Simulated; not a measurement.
# Cu on Pd (Palladium) (111), part 4 of 4

The task, for Pd (Palladium): cut and relax a (111) slab, then compare the adsorption sites of Cu.


### 6 Cu put at a bridge (Pd-Pd) site

Input file input.yaml:

```yaml
crystal:
  lattice:
    - [2.714547444, 0.0, 0.0]
    - [-1.357273722, 2.3508670462, 0.0]
    - [0.0, 0.0, 25.6492561203]
  atoms:
    - { symbol: Pd, position: [0.6666666667, 0.3333333333, 0.3313936264] }
    - { symbol: Pd, position: [0.3333333333, 0.6666666667, 0.4178062185] }
    - { symbol: Pd, position: [0.0, 0.0, 0.5036621653] }
    - { symbol: Pd, position: [0.6666666667, 0.3333333333, 0.5900708579] }
    - { symbol: Cu, position: [0.1666666667, -0.1666666667, 0.6820813236] }
basis:
  ecutwfc: 420
kpoints:
  mp_grid: { grid: [12, 12, 1] }
hamiltonian:
  xc: lda
scf:
  occupations: { method: gaussian, width: 0.1 }
output:
  forces: true
  eigenvalues: true
  write_density: true
  write_potential: true
  elf: true
  volumetric_format: npy
relax:
  adjacent_minimum: "off"
  f_tol: 0.03
  max_steps: 70
  constraints: [{ sites: [0, 1] }]
efield:
  axis: 3
  dipole_correction: true
```

On the command line:

```
$ dft run input.yaml --threads 2 --pin off --max-ram 5120MiB --backend cpu --events-out ev --progress --plain --runs-dir out
```

What it wrote:

```text
Warning: RAYON_NUM_THREADS=2 ignored (pool sized by the plan → 2); use --threads N
Engine: dft, aarch64-unknown-linux-gnu
Pseudopotentials: kind: paw
Pseudopotential: Pd, paw, valence charge 18, recommended cutoff 420 eV (normal), Pd.paw
Pseudopotential: Cu, paw, valence charge 19, recommended cutoff 420 eV (normal), Cu.paw
Functional definition: SPW92
  exchange = slater_x
  correlation = pw_c
Crystal: 5 atoms, lattice volume = 163.682 Å³
Basis set: ecut = 420 eV, 3235 PW (Γ)
Bands: 55, of which v1, the nominal top of the filled ones, is band 46 counted from 1 (45 counted from 0)
Symmetry: 2 space group operations
Space group: Cm (ITA 8), of the structure as read, at distance tolerance 5.5e-5 Å
k-points: 43 of 144 (time reversal used)
Non-local potential: Pd, projectors of the file, l = 0: 2, l = 1: 2, l = 2: 2, l = 3: 1
Non-local potential: Cu, projectors of the file, l = 0: 3, l = 1: 2, l = 2: 3, l = 3: 1
PAW form: soft (Blöchl's): semilocal exchange-correlation on the pseudo side does not see the compensation charge
PAW frozen core: Pd, regenerated for the run's functional, and the local potential with it (the file was generated under x = pbe(κ = 0.804, μ = 0.2195149727645171), c = pbe(β = 0.06672455060314922))
PAW frozen core: Cu, regenerated for the run's functional, and the local potential with it (the file was generated under x = pbe(κ = 0.804, μ = 0.2195149727645171), c = pbe(β = 0.06672455060314922))
PAW one-centre angular grid: Pd, 590 points (default); XC on 64 Gauss nodes
PAW one-centre angular grid: Cu, 590 points (default); XC on 64 Gauss nodes
Initial density: superposition of atomic densities (neutral atoms: chi_scale 0, normalization atom), corrected by the library's trained network
Initial wavefunctions: pseudopotential atomic-orbital guess
Functional: x = slater, c = lda
SCF iter   1: F=—  HF=-33932.362545 eV  |F-HF|=—  |Δ(HF+E_count)|=         —  Δρ=1.42e-2  dr2=2.20e0  ethr=1.77e-3  p=0.017 e·Å  D=1.84e-2 V/Å  ΔV_dip=-0.47 eV  dr2_dipole=1.42e-1  V_vac-E_F(+/−)=4.65/5.12 eV  ⟨swp⟩=9.0  Hψ=10930  notcnv=0  defer=32
efield: sawtooth ramp at fractional position 0.9567 (placed from the atoms, in the widest stretch of the axis that holds none; the zero of the levels goes with the place), width 0.1000; the density the first Hamiltonian is built on has a dipole p = 0.017 e·Å; the dipole correction subtracts the counter field D = 1.84e-2 V/Å, which shifts the + side's vacuum level by -0.47 eV against the − side's; the planar-averaged density in the ramp window peaks in size at 6.4e-5 e/Å³
preconditioner: auto → LDOS  [metal: Δε(μ)=0.021 eV  Ē_g=7.491 eV  σ=0.100 eV  W_gap=0.12  n_scr=20 (ndim 8)  ℏωp=20.7 eV  f_vac=0.527  D(μ)=10.19/eV (n_scr^D=128)  β→1.0]
SCF iter   2: F=—  HF=-33932.368865 eV  |F-HF|=—  |Δ(HF+E_count)|=   6.32e-3  Δρ=1.82e-2  dr2=5.84e-1  ethr=1.77e-3  p=0.021 e·Å  D=2.31e-2 V/Å  ΔV_dip=-0.59 eV  dr2_dipole=7.31e-3  V_vac-E_F(+/−)=4.93/5.53 eV  ⟨swp⟩=2.3  Hψ=3755  notcnv=0  defer=126
SCF iter   3: F=—  HF=-33932.293300 eV  |F-HF|=—  |Δ(HF+E_count)|=   7.56e-2  Δρ=6.13e-3  dr2=1.80e-1  ethr=6.42e-4  p=0.021 e·Å  D=2.29e-2 V/Å  ΔV_dip=-0.59 eV  dr2_dipole=3.42e-3  V_vac-E_F(+/−)=4.90/5.49 eV  ⟨swp⟩=2.0  Hψ=3201  notcnv=0  defer=126
SCF iter   4: F=—  HF=-33932.286447 eV  |F-HF|=—  |Δ(HF+E_count)|=   6.85e-3  Δρ=4.14e-3  dr2=9.07e-2  ethr=1.98e-4  p=0.016 e·Å  D=1.76e-2 V/Å  ΔV_dip=-0.45 eV  dr2_dipole=5.50e-3  V_vac-E_F(+/−)=5.04/5.49 eV  ⟨swp⟩=2.5  Hψ=3595  notcnv=0  defer=123
SCF iter   5: F=—  HF=-33932.283956 eV  |F-HF|=—  |Δ(HF+E_count)|=   2.49e-3  Δρ=2.38e-3  dr2=3.84e-2  ethr=9.96e-5  p=0.019 e·Å  D=2.11e-2 V/Å  ΔV_dip=-0.54 eV  dr2_dipole=4.48e-3  V_vac-E_F(+/−)=5.00/5.54 eV  ⟨swp⟩=1.6  Hψ=2290  notcnv=0  defer=123
SCF iter   6: F=—  HF=-33932.283296 eV  |F-HF|=—  |Δ(HF+E_count)|=   6.60e-4  Δρ=7.69e-4  dr2=1.20e-3  ethr=4.22e-5  p=0.021 e·Å  D=2.32e-2 V/Å  ΔV_dip=-0.59 eV  dr2_dipole=2.45e-6  V_vac-E_F(+/−)=5.03/5.62 eV  ⟨swp⟩=1.5  Hψ=2287  notcnv=0  defer=123
SCF iter   7: F=—  HF=-33932.283228 eV  |F-HF|=—  |Δ(HF+E_count)|=   6.85e-5  Δρ=3.89e-4  dr2=4.31e-4  ethr=1.32e-6  p=0.020 e·Å  D=2.25e-2 V/Å  ΔV_dip=-0.58 eV  dr2_dipole=2.19e-5  V_vac-E_F(+/−)=5.03/5.61 eV  ⟨swp⟩=2.0  Hψ=3231  notcnv=0  defer=123
SCF iter   8: F=—  HF=-33932.283272 eV  |F-HF|=—  |Δ(HF+E_count)|=   4.46e-5  Δρ=1.98e-4  dr2=1.44e-4  ethr=4.73e-7  p=0.020 e·Å  D=2.21e-2 V/Å  ΔV_dip=-0.57 eV  dr2_dipole=4.29e-6  V_vac-E_F(+/−)=5.03/5.60 eV  ⟨swp⟩=1.3  Hψ=2371  notcnv=0  defer=123
SCF iter   9: F=—  HF=-33932.283275 eV  |F-HF|=—  |Δ(HF+E_count)|=   3.17e-6  Δρ=1.01e-4  dr2=4.15e-5  ethr=1.58e-7  p=0.020 e·Å  D=2.21e-2 V/Å  ΔV_dip=-0.57 eV  dr2_dipole=1.79e-8  V_vac-E_F(+/−)=5.03/5.60 eV  ⟨swp⟩=1.3  Hψ=2297  notcnv=0  defer=123
SCF iter  10: F=-33932.283268 eV  HF=-33932.283278 eV  |F-HF|=9.51e-6  |Δ(HF+E_count)|=   2.42e-6  Δρ=5.57e-5  dr2=9.40e-6  ethr=2.47e-8  p=0.020 e·Å  D=2.22e-2 V/Å  ΔV_dip=-0.57 eV  dr2_dipole=1.10e-6  V_vac-E_F(+/−)=5.03/5.60 eV  ⟨swp⟩=22.3  Hψ=25296  notcnv=0
SCF 1 converged in 10 iterations: F = -33932.283268 eV  dr2 = 9.40e-6
  Residual-converged pass: ⟨swp⟩=1.0  Hψ=2537  notcnv=0  max |occ|·‖R‖ = 7.0e-9 eV (tolerance 1.0e-8 eV)  dr2=9.40e-6  dr2_onsite=7.21e-7  max |Δocc| = 1.0e-10
relax step   1: F+E_penalty+E_count = -33932.28326822 eV  Δ(F+E_penalty+E_count) = +0.000e0 eV  max|allowed force component| = 1.112e0 eV/Å  Δτ_max = 0.0000 Å  (10 SCF iters, dr2 threshold 2.25e-5 eV, accepted)
[... from here on, the SCF cycles and remarks between the steps are left out ...]
relax step   2: F+E_penalty+E_count = -33932.46838167 eV  Δ(F+E_penalty+E_count) = -1.851e-1 eV  max|allowed force component| = 1.210e-1 eV/Å  Δτ_max = 0.1948 Å  (9 SCF iters, dr2 threshold 7.73e-5 eV, accepted)
relax step   3: F+E_penalty+E_count = -33932.47242211 eV  Δ(F+E_penalty+E_count) = -4.040e-3 eV  max|allowed force component| = 3.593e-2 eV/Å  Δτ_max = 0.0860 Å  (10 SCF iters, dr2 threshold 9.15e-7 eV, accepted)
relax step   4: F+E_penalty+E_count = -33932.48296492 eV  Δ(F+E_penalty+E_count) = -1.054e-2 eV  max|allowed force component| = 1.051e-1 eV/Å  Δτ_max = 0.1725 Å  (12 SCF iters, accepted)
relax step   5: F+E_penalty+E_count = -33932.51748264 eV  Δ(F+E_penalty+E_count) = -3.452e-2 eV  max|allowed force component| = 1.771e-1 eV/Å  Δτ_max = 0.2000 Å  (10 SCF iters, dr2 threshold 9.73e-7 eV, accepted)
relax step   6: F+E_penalty+E_count = -33932.56297701 eV  Δ(F+E_penalty+E_count) = -4.549e-2 eV  max|allowed force component| = 1.566e-1 eV/Å  Δτ_max = 0.2000 Å  (7 SCF iters, dr2 threshold 3.14e-5 eV, accepted)
relax step   7: F+E_penalty+E_count = -33932.57693607 eV  Δ(F+E_penalty+E_count) = -1.396e-2 eV  max|allowed force component| = 1.427e-1 eV/Å  Δτ_max = 0.1943 Å  (8 SCF iters, dr2 threshold 1.92e-5 eV, accepted)
relax step   8: F+E_penalty+E_count = -33932.58323494 eV  Δ(F+E_penalty+E_count) = -6.299e-3 eV  max|allowed force component| = 7.079e-3 eV/Å  Δτ_max = 0.0677 Å  (7 SCF iters, dr2 threshold 1.59e-5 eV, accepted)
relax step   9: F+E_penalty+E_count = -33932.58323897 eV  Δ(F+E_penalty+E_count) = -4.033e-6 eV  max|allowed force component| = 7.073e-3 eV/Å  Δτ_max = 0.0000 Å  (5 SCF iters, accepted)
WARN: The output density's exchange-correlation potential varies sharply where the density is thin. Do not read a vacuum level from v_tot or v_xc, or from such a field of the output density. On a cell that repeats whose density bears no net charge and no dipole along the vacuum's axis use v_es (v_loc + v_h of the components); under efield.dipole_correction with no amplitude use v_es + v_field, which holds any external_charges[].barrier, or the levels of the report's work_function block, which leave it out; under a non-zero efield.amplitude the vacuum is tilted and has no level; on a cell that repeats and bears such a dipole with no correction it is tilted too, and efield.dipole_correction with no amplitude gives each side of its ramp a level where efield: is served; in a cell that repeats whose density bears a net charge (total_charge, or a fill off its count) it is curved and has none; of a slab under crystal.periodic whose density bears no net charge use v_es, which has a level on each side, short of where the two are joined; of another it falls or rises all the way out and has none; of a slab beside external_charges read slab_vacuum_level instead, which it has where they leave it neutral. The grid or the basis barely resolves most such structure, and the values can differ between equally converged runs; as a rule a tighter scf.convergence.dr2_threshold does not remove it. Where the density itself ripples (under the LDA too) a higher basis.ecutwfc lessens it. The files hold the spikes' plane waves up to the density's cutoff. Files: v_tot_of_output_density and the like, and their columns of v_z.tsv (output.write_potential); v_xc_of_output_density and the like, and their columns of v_comp_z.tsv (output.write_potential_components). Measured: with its Gaussian average of σ = 0.25 Å subtracted twice, the exchange-correlation potential is over 0.1 eV at 43 of the grid points where the equally averaged density (valence and model cores) is under 1e-3 e/Å³, and 0.183 eV at the most among them, at an averaged density of 2.1e-5 e/Å³. The input density's (outcome.potential() and, of a run that writes arrays, v_tot and v_xc) is over 0.1 eV, so measured, at 49 points of its own thin density, 0.184 eV at the most. See output.write_potential in the manual, Limitations
SCF converged after 5 iterations
Free energy (F): -33932.583239 eV
Harris-Foulkes:  -33932.583239 eV  (|F-HF|=8.87e-8)
Internal energy: -33932.542646 eV  (E = F + TS)
E sigma→0 (E₀):  -33932.562942 eV
Entropy (-TS):   -0.040593 eV (-8.119 meV/atom)
Fermi energy:    5.212327 eV
Dipole field:    D = 0.024301 V/Å  (p = 0.021982 e·Å, saw-weighted, corrected)
Work function:   Φ+ = 5.0074 eV   Φ− = 5.6307 eV
Levels:          The Fermi level and band energies are counted from a zero that moves with the ramp; work functions are not
--- Per-component energies (eV) ---
  E_band       = -2157.033527
  E_kinetic    = 2356.540031
  E_local      = -179716.715674  (includes V_loc(G=0)·N_el)
  E_nonlocal   = 1291.142750
  E_hartree    = 88329.899989
  E_xc         = -758.471509
  E_vxc        = -959.118353  (∫ρ·V_xc dr)
  E_paw        = -16089.390139  (= ΣΔE_a)
  E_vpaw       = -1788.753837  (= ΣTr[D̂ρ^β])
  E_aug_tail   = 0.001053  (compensation charges beyond the density's cutoff)
  E_efield     = 0.000267  (sawtooth field / dipole correction)
  E_vefield    = 0.117988  (∫n·V_field dr)
  E_ewald      = 70651.277990
  E_core_change = 3.172595  (= ΣΔE_core)
  E_smearing   = -0.040593  (= −TS)
  E_closure    = -0.000000  (closes the sum)
  Σ components = -33932.583239   (vs F -33932.583239, Δ=0.00e0)
--- Forces (eV/Å), atoms counted from 1 ---
  atom   1  Pd     0.00404373    -0.00233465    -0.01671081
  atom   2  Pd    -0.01742913     0.01006271     0.01687164
  atom   3  Pd     0.00707342    -0.00408384     0.00052663
  atom   4  Pd     0.00340448    -0.00196558     0.00169783
  atom   5  Cu     0.00290320    -0.00167616    -0.00244520
  max |Σ_I F_I| component: 5.99e-5 eV/Å
--- Band table (eV; the first three rows and the last of 43) ---
  k-point 0: bands = ["-105.7357", "-78.8777", "-78.8598", "-78.8296", "-78.4856", "-63.5524", "-63.5522", "-63.5456", "-44.8094", "-44.6534", "-44.4786", "-44.4775", "-44.4748", "-44.4549", "-44.4519", "-44.4206", "-44.4201", "-44.1649", "-44.1635", "-44.0689", "-2.2207", "-1.4400", "-0.4979", "-0.1654", "-0.0153", "2.0737", "2.1770", "2.1782", "2.2854", "2.2857", "2.3126", "2.3699", "2.3720", "2.6798", "2.6814", "2.9398", "2.9405", "2.9775", "3.6748", "3.6909", "3.6935", "3.9152", "3.9505", "4.1795", "4.1857", "4.6888", "4.6918", "5.1087", "5.1241", "5.5104", "6.3299", "10.0526", "10.7294", "11.1841", "12.4261"]
[... 3 lines left out ...]
--- Relaxed structure (9 steps of the walk, 9 accepted, 0 SCFs on fresh bases) ---
  F+E_penalty+E_count = -33932.58323897 eV   max|allowed force component| = 7.073e-3 eV/Å
  atoms:
    - { symbol: Pd, position: [0.6666666666999999, 0.3333333333, 0.3313936263999999] }
    - { symbol: Pd, position: [0.3333333332999999, 0.6666666666999999, 0.4178062185] }
    - { symbol: Pd, position: [-0.003633154810120179, 0.003633154810120178, 0.5042537136518405] }
    - { symbol: Pd, position: [0.6612109403880168, 0.33878905961198313, 0.5914120737069423] }
    - { symbol: Cu, position: [0.32741797270864104, -0.3274179727086411, 0.669320712570443] }
```

Run time: 3.8 min. Hardware: 2 threads of Arm Neoverse V2, shared host; peak memory 0.58 GiB.

Step by step:

```csv
step,energy from step 1 (eV/cell),largest force component (eV/Å)
1,0.0000,1.1121
2,-0.1851,0.1210
3,-0.1892,0.0359
4,-0.1997,0.1051
5,-0.2342,0.1771
6,-0.2797,0.1566
7,-0.2937,0.1427
8,-0.3000,0.0071
9,-0.3000,0.0071
```

Step 1 is the start.

This gives work function 5.01 eV (top face), 5.63 eV (bottom face); dipole along +c 0.022 e·Å per cell.

Axes a, b and c in the maps are those of this run's conventional cell (a, b, c = 4.702, 2.715, 25.649 Å).

Density in a lattice plane of the grid's cell (edges 4.70 and 25.65 Å, at 0.000 of the third edge), which holds Pd and Cu.

Ten even steps from '0' (0.00 e/Å³) to '9' (13.77 e/Å³):
```
000000
000000
000000
000000
000000
001000
006000
000060
000010
910001
000000
019100
000060
000000
000000
000000
000000
000000
000000
000000
```
Columns run along the first of these edges and rows up along the second, over one cell in 6 and 20 even steps from the bottom left corner. Atoms in the plane (fractional): Pd at (0.33, 0.67), Pd at (0.67, 0.58), Pd at (0.00, 0.50), Pd at (0.34, 0.41), Cu at (0.67, 0.33).

ELF in the same plane.

Ten even steps from '0' (0.00) to '9' (0.49):
```
000000
000000
000000
000000
001000
449534
379644
344697
443474
594448
444333
486844
445373
544333
111111
000000
000000
000000
000000
000000
```
Columns run along the first of these edges and rows up along the second, over one cell in 6 and 20 even steps from the bottom left corner. Atoms in the plane (fractional): Pd at (0.33, 0.67), Pd at (0.67, 0.58), Pd at (0.00, 0.50), Pd at (0.34, 0.41), Cu at (0.67, 0.33).

Both are smooth fields of the valence electrons: close to the nuclei they are not physical.

### 7 Start: Cu, hollow (nearest Pd)

input.yaml, as its differences from that of step 6:

```diff
@@ -10,3 +10,3 @@
     - { symbol: Pd, position: [0.6666666667, 0.3333333333, 0.5900708579] }
-    - { symbol: Cu, position: [0.1666666667, -0.1666666667, 0.6820813236] }
+    - { symbol: Cu, position: [0.3333333333, 0.6666666667, 0.6766230756] }
 basis:
@@ -22,6 +22,2 @@
   eigenvalues: true
-  write_density: true
-  write_potential: true
-  elf: true
-  volumetric_format: npy
 relax:
```

On the command line:

```
$ dft run input.yaml --threads 2 --pin off --max-ram 5120MiB --backend cpu --events-out ev --progress --plain --runs-dir out
```

What it wrote:

```text
[... 66 lines left out ...]
SCF 3 converged in 9 iterations: F = -33932.583352 eV  dr2 = 2.47e-9
relax step   3: F+E_penalty+E_count = -33932.58335203 eV  Δ(F+E_penalty+E_count) = -5.010e-5 eV  max|allowed force component| = 2.559e-2 eV/Å  Δτ_max = 0.0000 Å  (9 SCF iters, accepted)
SCF converged after 9 iterations
Free energy (F): -33932.583352 eV
Harris-Foulkes:  -33932.583352 eV  (|F-HF|=1.96e-10)
Internal energy: -33932.542790 eV  (E = F + TS)
E sigma→0 (E₀):  -33932.563071 eV
Entropy (-TS):   -0.040562 eV (-8.112 meV/atom)
Fermi energy:    5.210088 eV
Dipole field:    D = 0.024465 V/Å  (p = 0.022130 e·Å, saw-weighted, corrected)
Work function:   Φ+ = 5.0059 eV   Φ− = 5.6334 eV
Levels:          The Fermi level and band energies are counted from a zero that moves with the ramp; work functions are not
--- Per-component energies (eV) ---
  E_band       = -2157.088805
  E_kinetic    = 2356.481182
  E_local      = -179583.310296  (includes V_loc(G=0)·N_el)
  E_nonlocal   = 1291.146380
  E_hartree    = 88263.235737
  E_xc         = -758.443812
  E_vxc        = -959.082090  (∫ρ·V_xc dr)
  E_paw        = -16089.389524  (= ΣΔE_a)
  E_vpaw       = -1788.753849  (= ΣTr[D̂ρ^β])
  E_aug_tail   = 0.001053  (compensation charges beyond the density's cutoff)
  E_efield     = 0.000271  (sawtooth field / dipole correction)
  E_vefield    = -0.042383  (∫n·V_field dr)
  E_ewald      = 70584.563624
  E_core_change = 3.172595  (= ΣΔE_core)
  E_smearing   = -0.040562  (= −TS)
  E_closure    = -0.000000  (closes the sum)
  Σ components = -33932.583352   (vs F -33932.583352, Δ=0.00e0)
--- Forces (eV/Å), atoms counted from 1 ---
  atom   1  Pd     0.00000000    -0.00000000    -0.01663123
  atom   2  Pd     0.00000000     0.00000000     0.04082673
  atom   3  Pd     0.00000000    -0.00000000    -0.02559025
  atom   4  Pd     0.00000000     0.00000000     0.01057201
  atom   5  Cu     0.00000000     0.00000000    -0.00925810
  max |Σ_I F_I| component: 8.09e-5 eV/Å
--- Band table (eV; the first three rows and the last of 19) ---
  k-point 0: bands = ["-105.7375", "-78.8783", "-78.8602", "-78.8298", "-78.4872", "-63.5541", "-63.5541", "-63.5474", "-44.8076", "-44.6535", "-44.4787", "-44.4775", "-44.4775", "-44.4537", "-44.4537", "-44.4208", "-44.4208", "-44.1659", "-44.1659", "-44.0703", "-2.2197", "-1.4389", "-0.4967", "-0.1655", "-0.0167", "2.0727", "2.1776", "2.1776", "2.2870", "2.2870", "2.3121", "2.3717", "2.3717", "2.6790", "2.6790", "2.9394", "2.9394", "2.9746", "3.6715", "3.6906", "3.6906", "3.9334", "3.9334", "4.1808", "4.1808", "4.6896", "4.6896", "5.1138", "5.1138", "5.5071", "6.3259", "10.0513", "10.7314", "11.1879", "12.4283"]
[... 3 lines left out ...]
--- Relaxed structure (3 steps of the walk, 3 accepted, 0 SCFs on fresh bases) ---
  F+E_penalty+E_count = -33932.58335203 eV   max|allowed force component| = 2.559e-2 eV/Å
  atoms:
    - { symbol: Pd, position: [0.6666666666666666, 0.3333333333333333, 0.3313936263999999] }
    - { symbol: Pd, position: [0.3333333333333333, 0.6666666666666666, 0.4178062185] }
    - { symbol: Pd, position: [5.200303491773832e-19, 2.1846463811063194e-34, 0.5044057533153806] }
    - { symbol: Pd, position: [0.6666666666666666, 0.3333333333333333, 0.5915467325471148] }
    - { symbol: Cu, position: [0.3333333333333333, 0.6666666666666666, 0.669495991181924] }
```

It took 33 s on 2 threads of Arm Neoverse V2, shared host; peak memory 0.46 GiB.

The relaxation lowered the energy by 0.122 eV over 3 steps; the largest move was 0.18 Å.

Read from this run: work function 5.01 eV (top face), 5.63 eV (bottom face); dipole along +c 0.022 e·Å per cell.

Plane-averaged electrostatic potential energy of an electron across the slab, counted from the Fermi level:

(z (Å), V (eV)): (2.56, 5.63), (2.85, 5.63), (3.42, 5.63), (3.70, 5.63), (4.27, 5.63), (4.56, 5.63), (5.13, 5.63), (5.41, 5.62), (5.98, 5.58), (6.27, 5.51), (6.84, 5.03), (7.12, 4.30), (7.69, -1.78), (7.98, -9.49), (8.55, -19.12), (8.83, -14.42), (9.40, -0.42), (9.69, 0.64), (9.97, -3.89), (10.54, -17.97), (10.83, -18.74), (11.40, -5.41), (11.68, 0.10), (12.25, -5.44), (12.54, -13.07), (13.11, -17.96), (13.39, -11.53), (13.96, 0.55), (14.25, -0.41), (14.82, -14.23), (15.10, -19.17), (15.67, -10.46), (15.96, -3.21), (16.24, -0.23), (16.81, -10.80), (17.10, -14.30), (17.67, -7.68), (17.95, -0.72), (18.52, 3.87), (18.81, 4.46), (19.38, 4.88), (19.66, 4.95), (20.23, 4.99), (20.52, 5.00), (21.09, 5.00), (21.37, 5.00), (21.94, 5.01), (22.23, 5.01), (22.80, 5.01), (23.08, 5.01)

### 8 Adsorption of Cu: the sites compared

No run of the free adsorbate is at hand at this level, so energies count from the lowest end. Places are fractions of a and b; there is one adsorbate per 6.4 Å². Heights count from the highest slab atom, and bonded means within 1.25 times the sum of covalent radii.

| start | ends at | energy over the lowest (eV) | height (Å) | shortest contact (Å) | Δφ, top (eV) | Δ dipole (e·Å) |
| --- | --- | --- | --- | --- | --- | --- |
| top (Pd) at (0.67, 0.33) | (0.67, 0.33), 1 bonded | 0.57 | 2.39 | Cu–Pd 2.39 | -0.90 | +0.029 |
| hollow (nearest Pd) at (0.00, 0.00) | (0.00, 0.00), 3 bonded | 0.02 | 2.01 | Cu–Pd 2.55 | -0.64 | +0.022 |
| bridge (Pd-Pd) at (0.17, 0.83) | (0.33, 0.67), 3 bonded | 0.00 | 2.00 | Cu–Pd 2.54 | -0.67 | +0.022 |
| hollow (nearest Pd) at (0.33, 0.67) | (0.33, 0.67), 3 bonded | 0.00 | 2.00 | Cu–Pd 2.54 | -0.67 | +0.022 |

### 9 Summary of results

The summary covers parts 1 to 4.

```
                 quantity                                                      value
clean slab: work function                                                    5.68 eV
           Cu: lowest end  from the hollow (nearest Pd) start, 3 bonded, 2.00 Å high
```

It lowers the work function by 0.67 eV, as a dipole layer with its positive end outwards does. A start on a symmetric site keeps its symmetry, so an end may be a saddle point and not a minimum.
